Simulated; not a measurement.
# CH₄F₂O₂Si: a spread of methods and bases, part 2 of 2

Gaussian basis; the settings change from run to run. The steps go on from the part before.

### Step 6. r2SCAN50/def2-mTZVP

This run has the search for lower states set to off.

in.yaml

```yaml
crystal:
  periodic: [false, false, false]
  atoms:
    - {symbol: C, position_ang: [-0.498103, -1.207631, 0.972187]}
    - {symbol: O, position_ang: [0.459603, -0.388882, 0.326803]}
    - {symbol: Si, position_ang: [0.143359, 0.911842, -0.565988]}
    - {symbol: O, position_ang: [1.489688, 1.456325, -1.260073]}
    - {symbol: F, position_ang: [-0.972106, 0.558318, -1.632242]}
    - {symbol: F, position_ang: [-0.454132, 2.093083, 0.289545]}
    - {symbol: H, position_ang: [0.017663, -2.088693, 1.354240]}
    - {symbol: H, position_ang: [-1.278813, -1.527732, 0.276567]}
    - {symbol: H, position_ang: [-0.959402, -0.677613, 1.809788]}
    - {symbol: H, position_ang: [2.135341, 0.819685, -1.567825]}
basis:
  gaussian: {orbitals: def2-mTZVP}
hamiltonian: {xc: {name: r2SCAN50}}
scf: {lower_state_search: off}
```

On the command line:

```console
> dft run in.yaml --threads 4 --pin off --events-out ev --progress --plain --max-ram 10444MiB
```

The program printed, cut to the lines that bear on the results:

```text
Functional definition: r2SCAN50
  name "r2SCAN50"
  cite "Bursch, Neugebauer, Ehlert & Grimme, J. Chem. Phys. 156, 134105 (2022) doi:10.1063/5.0086040"
  cite "Furness, Kaplan, Ning, Perdew & Sun, J. Phys. Chem. Lett. 11, 8208 (2020) doi:10.1021/acs.jpclett.0c02405"
  cite "Furness, Kaplan, Ning, Perdew & Sun, J. Phys. Chem. Lett. 11, 9248 (2020) doi:10.1021/acs.jpclett.0c03077"
  parent r2scan
[...]
1283 factors; their error is unknown
[...]
mean field -18509.70161846 eV, -680.2189881519 hartree, gradient 3.5e-6 eV, S^2 0.000000; 0 other end points of the search recorded, 0 dependent functions left out
reference -18509.70162488 eV, -680.2189883878 hartree; 29, 29 occupied and 110, 110 virtual orbitals, 1283 factors
Total energy: -18509.70162488 eV, -680.2189883878 hartree
Checks for a lower state left out: stability, starts, cluster_reference, orbital_swaps, neighbouring_geometries, increment
```

It took 1.4 s on 4 threads of Arm Neoverse V2, shared host; peak memory 0.28 GiB.

### Step 7. PBE/def2-TZVPP

Set apart from the defaults: charge +1, multiplicity 2, restricted open-shell orbitals, density fitting with def2-universal-jkfit, a point charge of -1.00 e beside it.

Changes to in.yaml since step 6:

```diff
@@ -14,4 +14,5 @@
 basis:
-  gaussian: {orbitals: def2-mTZVP}
-hamiltonian: {xc: {name: r2SCAN50}}
-scf: {lower_state_search: off}
+  gaussian: {orbitals: def2-TZVPP, fitting: {mean_field: def2-universal-jkfit}, point_charges: [{charge: -1.00, position_ang: [5.073, 0.699, -0.140]}]}
+total_charge: 1
+magnetization: {spin_polarized: false, initial_magnetization: 1}
+hamiltonian: {xc: {name: PBE}}
```

Launched as before.

The program printed:

```text
Functional definition: PBE
  name "PBE"
  cite "Perdew, Burke & Ernzerhof, Phys. Rev. Lett. 77, 3865 (1996) doi:10.1103/PhysRevLett.77.3865"
  parent pbe
  parameter kappa = 0.804
  parameter beta = 0.06672455060314922
  exchange = pbe_x(kappa = kappa, mu = beta*pi^2/3)
  correlation = pbe_c(beta = beta)
583 factors; integrals over basis functions are off by at most 1.6e0 eV
mean field evaluation 1: about -18477.6227 eV, gradient 1.1e2 eV
mean field evaluation 2: about -18477.6227 eV, gradient 1.1e2 eV
mean field evaluation 4: about -18489.5682 eV, gradient 5.5e1 eV
mean field evaluation 8: about -18493.1567 eV, gradient 2.9e1 eV
mean field evaluation 16: about -18496.1325 eV, gradient 1.8e0 eV
mean field evaluation 32: about -18495.9174 eV, gradient 3.4e0 eV
mean field evaluation 64: about -18475.3577 eV, gradient 1.2e2 eV
mean field -18496.14996796 eV, -679.7209741819 hartree, gradient 1.3e-5 eV, S^2 0.750000; 8 other end points of the search recorded, 0 dependent functions left out
reference -18496.15000347 eV, -679.7209754868 hartree; 29, 28 occupied and 224, 225 virtual orbitals, 583 factors
Total energy: -18496.15000347 eV, -679.7209754868 hartree
```

Wall time 11 s (4 threads of Arm Neoverse V2, shared host); peak memory 0.49 GiB.

### Step 8. RPBE/def2-mTZVP

Options: atoms shaken by 0.08 Å, a grid of angular degree 11.

in.yaml

```yaml
crystal:
  periodic: [false, false, false]
  atoms:
    - {symbol: C, position_ang: [-0.542366, -1.242205, 0.812627]}
    - {symbol: O, position_ang: [0.473678, -0.383607, 0.390499]}
    - {symbol: Si, position_ang: [-0.021217, 0.918761, -0.532570]}
    - {symbol: O, position_ang: [1.448752, 1.587266, -1.328210]}
    - {symbol: F, position_ang: [-0.820251, 0.525960, -1.543602]}
    - {symbol: F, position_ang: [-0.479484, 2.008685, 0.345145]}
    - {symbol: H, position_ang: [0.043361, -2.092990, 1.353231]}
    - {symbol: H, position_ang: [-1.279707, -1.485423, 0.210759]}
    - {symbol: H, position_ang: [-0.955964, -0.678085, 1.819230]}
    - {symbol: H, position_ang: [2.043746, 0.761955, -1.730294]}
basis:
  gaussian: {orbitals: def2-mTZVP, final_grid: {core_spheres: 5, valence_spheres: 4, degree: 11}}
hamiltonian: {xc: {name: RPBE}}
output: {forces: true}
```

Same command.

The program printed, cut to the lines that bear on the results:

```text
Functional definition: RPBE
  name "RPBE"
  cite "Hammer, Hansen & Nørskov, Phys. Rev. B 59, 7413 (1999) doi:10.1103/PhysRevB.59.7413"
  cite "Perdew, Burke & Ernzerhof, Phys. Rev. Lett. 77, 3865 (1996) doi:10.1103/PhysRevLett.77.3865"
[...]
1164 factors; their error is unknown
[...]
mean field -18511.96820038 eV, -680.3022835011 hartree, gradient 3.4e-5 eV, S^2 0.000000; 0 other end points of the search recorded, 0 dependent functions left out
[...]
reference -18511.96823644 eV, -680.3022848263 hartree; 29, 29 occupied and 110, 110 virtual orbitals, 1164 factors
Total energy: -18511.96823644 eV, -680.3022848263 hartree
Atom 0 at    -0.542366    -1.242205     0.812627 Å, force     4.015465     0.726317     8.803636 eV/Å
Atom 1 at     0.473678    -0.383607     0.390499 Å, force     0.451627     1.144143    -1.885540 eV/Å
Atom 2 at    -0.021217     0.918761    -0.532570 Å, force    17.427353     1.529848     8.909983 eV/Å
Atom 3 at     1.448752     1.587266    -1.328210 Å, force     0.366541    -3.577890    -0.103478 eV/Å
Atom 4 at    -0.820251     0.525960    -1.543602 Å, force   -12.365364    -5.450392   -14.079101 eV/Å
Atom 5 at    -0.479484     2.008685     0.345145 Å, force    -2.658346     4.917696     3.669224 eV/Å
Atom 6 at     0.043361    -2.092990     1.353231 Å, force    -1.312567     0.548799    -1.345659 eV/Å
Atom 7 at    -1.279707    -1.485423     0.210759 Å, force    -3.644614    -1.443965    -3.376840 eV/Å
Atom 8 at    -0.955964    -0.678085     1.819230 Å, force    -0.064150    -1.302482    -2.059981 eV/Å
Atom 9 at     2.043746     0.761955    -1.730294 Å, force    -2.215945     2.907925     1.467757 eV/Å
Dipole moment:    -0.314836    -0.464484    -0.040334 e Å
```

Run time: 0.65 s. Hardware: 4 threads of Arm Neoverse V2, shared host.

Largest force 19.633 eV/Å, dipole 2.70 D.

### Step 9. HF/6-31G

Options: a point charge of 1.00 e beside it, high accuracy.

in.yaml

```yaml
crystal:
  periodic: [false, false, false]
  atoms:
    - {symbol: C, position_ang: [-0.498103, -1.207631, 0.972187]}
    - {symbol: O, position_ang: [0.459603, -0.388882, 0.326803]}
    - {symbol: Si, position_ang: [0.143359, 0.911842, -0.565988]}
    - {symbol: O, position_ang: [1.489688, 1.456325, -1.260073]}
    - {symbol: F, position_ang: [-0.972106, 0.558318, -1.632242]}
    - {symbol: F, position_ang: [-0.454132, 2.093083, 0.289545]}
    - {symbol: H, position_ang: [0.017663, -2.088693, 1.354240]}
    - {symbol: H, position_ang: [-1.278813, -1.527732, 0.276567]}
    - {symbol: H, position_ang: [-0.959402, -0.677613, 1.809788]}
    - {symbol: H, position_ang: [2.135341, 0.819685, -1.567825]}
basis:
  gaussian: {orbitals: 6-31G, point_charges: [{charge: 1.00, position_ang: [6.415, -0.912, 0.327]}]}
hamiltonian: {xc: {name: HF}}
accuracy: high
output: {forces: true}
```

The command is unchanged.

The program printed, cut to the lines that bear on the results:

```text
Functional definition: HF
  name "HF"
  cite "Fock, Z. Phys. 61, 126 (1930) doi:10.1007/BF01340294"
  parent pbe
[...]
1579 factors; integrals over basis functions are off by at most 4.1e-9 eV
[...]
mean field -18441.48328280 eV, -677.7120105566 hartree, gradient 2.9e-8 eV, S^2 0.000000; 0 other end points of the search recorded, 0 dependent functions left out
[...]
reference -18441.48328280 eV, -677.7120105566 hartree; 29, 29 occupied and 37, 37 virtual orbitals, 1579 factors
Total energy: -18441.48328280 eV, -677.7120105566 hartree
Atom 0 at    -0.498103    -1.207631     0.972187 Å, force    -0.729656    -1.402422     1.043706 eV/Å
Atom 1 at     0.459603    -0.388882     0.326803 Å, force     0.408661    -0.871222     0.429160 eV/Å
Atom 2 at     0.143359     0.911842    -0.565988 Å, force     0.432627     0.396928     0.162436 eV/Å
Atom 3 at     1.489688     1.456325    -1.260073 Å, force     2.336147    -0.746852    -1.007316 eV/Å
Atom 4 at    -0.972106     0.558318    -1.632242 Å, force    -1.798259    -0.735335    -1.748290 eV/Å
Atom 5 at    -0.454132     2.093083     0.289545 Å, force    -1.071179     1.987271     1.609897 eV/Å
Atom 6 at     0.017663    -2.088693     1.354240 Å, force    -0.230956     0.408785    -0.178602 eV/Å
Atom 7 at    -1.278813    -1.527732     0.276567 Å, force     0.363695     0.174697     0.228080 eV/Å
Atom 8 at    -0.959402    -0.677613     1.809788 Å, force     0.236452    -0.149035    -0.376535 eV/Å
Atom 9 at     2.135341     0.819685    -1.567825 Å, force     0.027537     0.924002    -0.198412 eV/Å
Dipole moment:     0.025195    -0.759144     0.151048 e Å
```

Run time: 0.95 s. Hardware: 4 threads of Arm Neoverse V2, shared host.

Largest force 2.773 eV/Å, dipole 3.72 D.

### Step 10. revPBE0/cc-pVTZ-DK

Options: a grid of angular degree 11, D3(BJ) dispersion, the search for lower states set to full.

Changes to in.yaml since step 9:

```diff
@@ -14,5 +14,5 @@
 basis:
-  gaussian: {orbitals: 6-31G, point_charges: [{charge: 1.00, position_ang: [6.415, -0.912, 0.327]}]}
-hamiltonian: {xc: {name: HF}}
-accuracy: high
+  gaussian: {orbitals: cc-pVTZ-DK, final_grid: {core_spheres: 5, valence_spheres: 4, degree: 11}}
+hamiltonian: {xc: {name: revPBE0}, dispersion: d3bj}
+scf: {lower_state_search: full}
 output: {forces: true}
```

Launched as before.

The program printed, cut to the lines that bear on the results:

```text
Functional definition: revPBE0
  name "revPBE0"
  cite "Zhang & Yang, Phys. Rev. Lett. 80, 890 (1998) doi:10.1103/PhysRevLett.80.890"
  cite "Adamo & Barone, J. Chem. Phys. 110, 6158 (1999) doi:10.1063/1.478522"
  cite "Perdew, Burke & Ernzerhof, Phys. Rev. Lett. 77, 3865 (1996) doi:10.1103/PhysRevLett.77.3865"
[...]
1325 factors; their error is unknown
[...]
mean field -18535.82927525 eV, -681.1791618293 hartree, gradient 4.1e-5 eV, S^2 0.000000; 0 other end points of the search recorded, 0 dependent functions left out
[...]
reference -18535.82929951 eV, -681.1791627208 hartree; 29, 29 occupied and 211, 211 virtual orbitals, 1325 factors
Total energy: -18536.21475831 eV, -681.1933280704 hartree
Relativity: scalar
Atom 0 at    -0.498103    -1.207631     0.972187 Å, force     0.056041    -0.128350    -0.006620 eV/Å
Atom 1 at     0.459603    -0.388882     0.326803 Å, force     0.198942    -0.187579     0.293004 eV/Å
Atom 2 at     0.143359     0.911842    -0.565988 Å, force     0.041676    -0.085192    -0.119856 eV/Å
Atom 3 at     1.489688     1.456325    -1.260073 Å, force     0.526715     0.127401    -0.294967 eV/Å
Atom 4 at    -0.972106     0.558318    -1.632242 Å, force    -0.383201    -0.030318    -0.292092 eV/Å
Atom 5 at    -0.454132     2.093083     0.289545 Å, force    -0.213798     0.273846     0.316640 eV/Å
Atom 6 at     0.017663    -2.088693     1.354240 Å, force    -0.053509     0.025805     0.007635 eV/Å
Atom 7 at    -1.278813    -1.527732     0.276567 Å, force    -0.013897    -0.031521    -0.009674 eV/Å
Atom 8 at    -0.959402    -0.677613     1.809788 Å, force    -0.061244     0.027423     0.031787 eV/Å
Atom 9 at     2.135341     0.819685    -1.567825 Å, force    -0.097724     0.008483     0.074143 eV/Å
Dipole moment:     0.159651    -0.494113     0.079389 e Å
```

It took 2.5 s on 4 threads of Arm Neoverse V2, shared host; peak memory 0.64 GiB.

Largest force 0.617 eV/Å, dipole 2.52 D.

### Step 11. All runs side by side

| level | charge | multiplicity | geometry | functions | energy (eV) | time |
| --- | --- | --- | --- | --- | --- | --- |
| PBE/def2-mTZVPP | 0 | 1 | shaken | 162 | -18501.294 | 0.95 s |
| rPW86-PBE/def2-TZVP | -1 | 2 | relaxed | 216 | -18543.622 | 9 s |
| PBEsol/def2-mTZVP | 1 | 2 | shaken | 139 | -18443.278 | 6.5 s |
| RPA/def2-TZVP | 0 | 1 | shaken | 216 | -18498.539 | 3.1 s |
| r2SCAN50/def2-mTZVP | 0 | 1 | relaxed | 139 | -18509.702 | 1.4 s |
| PBE/def2-TZVPP | 1 | 2 | relaxed, point charge | 253 | -18496.150 | 11 s |
| RPBE/def2-mTZVP | 0 | 1 | shaken | 139 | -18511.968 | 0.65 s |
| HF/6-31G | 0 | 1 | relaxed, point charge | 66 | -18441.483 | 0.95 s |
| revPBE0/cc-pVTZ-DK | 0 | 1 | relaxed | 240 | -18536.215 | 2.5 s |

### Step 12. Outcome

What follows sums up all 2 parts.

| quantity | value |
| --- | --- |
| runs | 9 |
| quickest | RPBE/def2-mTZVP, 0.65 s |
| slowest | PBE/def2-TZVPP, 11 s |
| spread of total energies, same state and geometry | 26.5 eV |

PBE/def2-TZVPP took 17 times as long as RPBE/def2-mTZVP. The jobs differ in tasks and options as well as level. The totals spread over 27 eV; they can't be compared across methods or bases. Some of these runs are scalar-relativistic and others not, which shifts the totals of all-electron atoms past neon by eV; core potentials, where a basis has them, take the core out of the total altogether. At the PBE0-D4/def2-TZVP geometry and in the same state, runs without warnings or point charges leave forces up to 0.62 eV/Å (revPBE0/cc-pVTZ-DK), against 19.6 eV/Å where the atoms were moved.
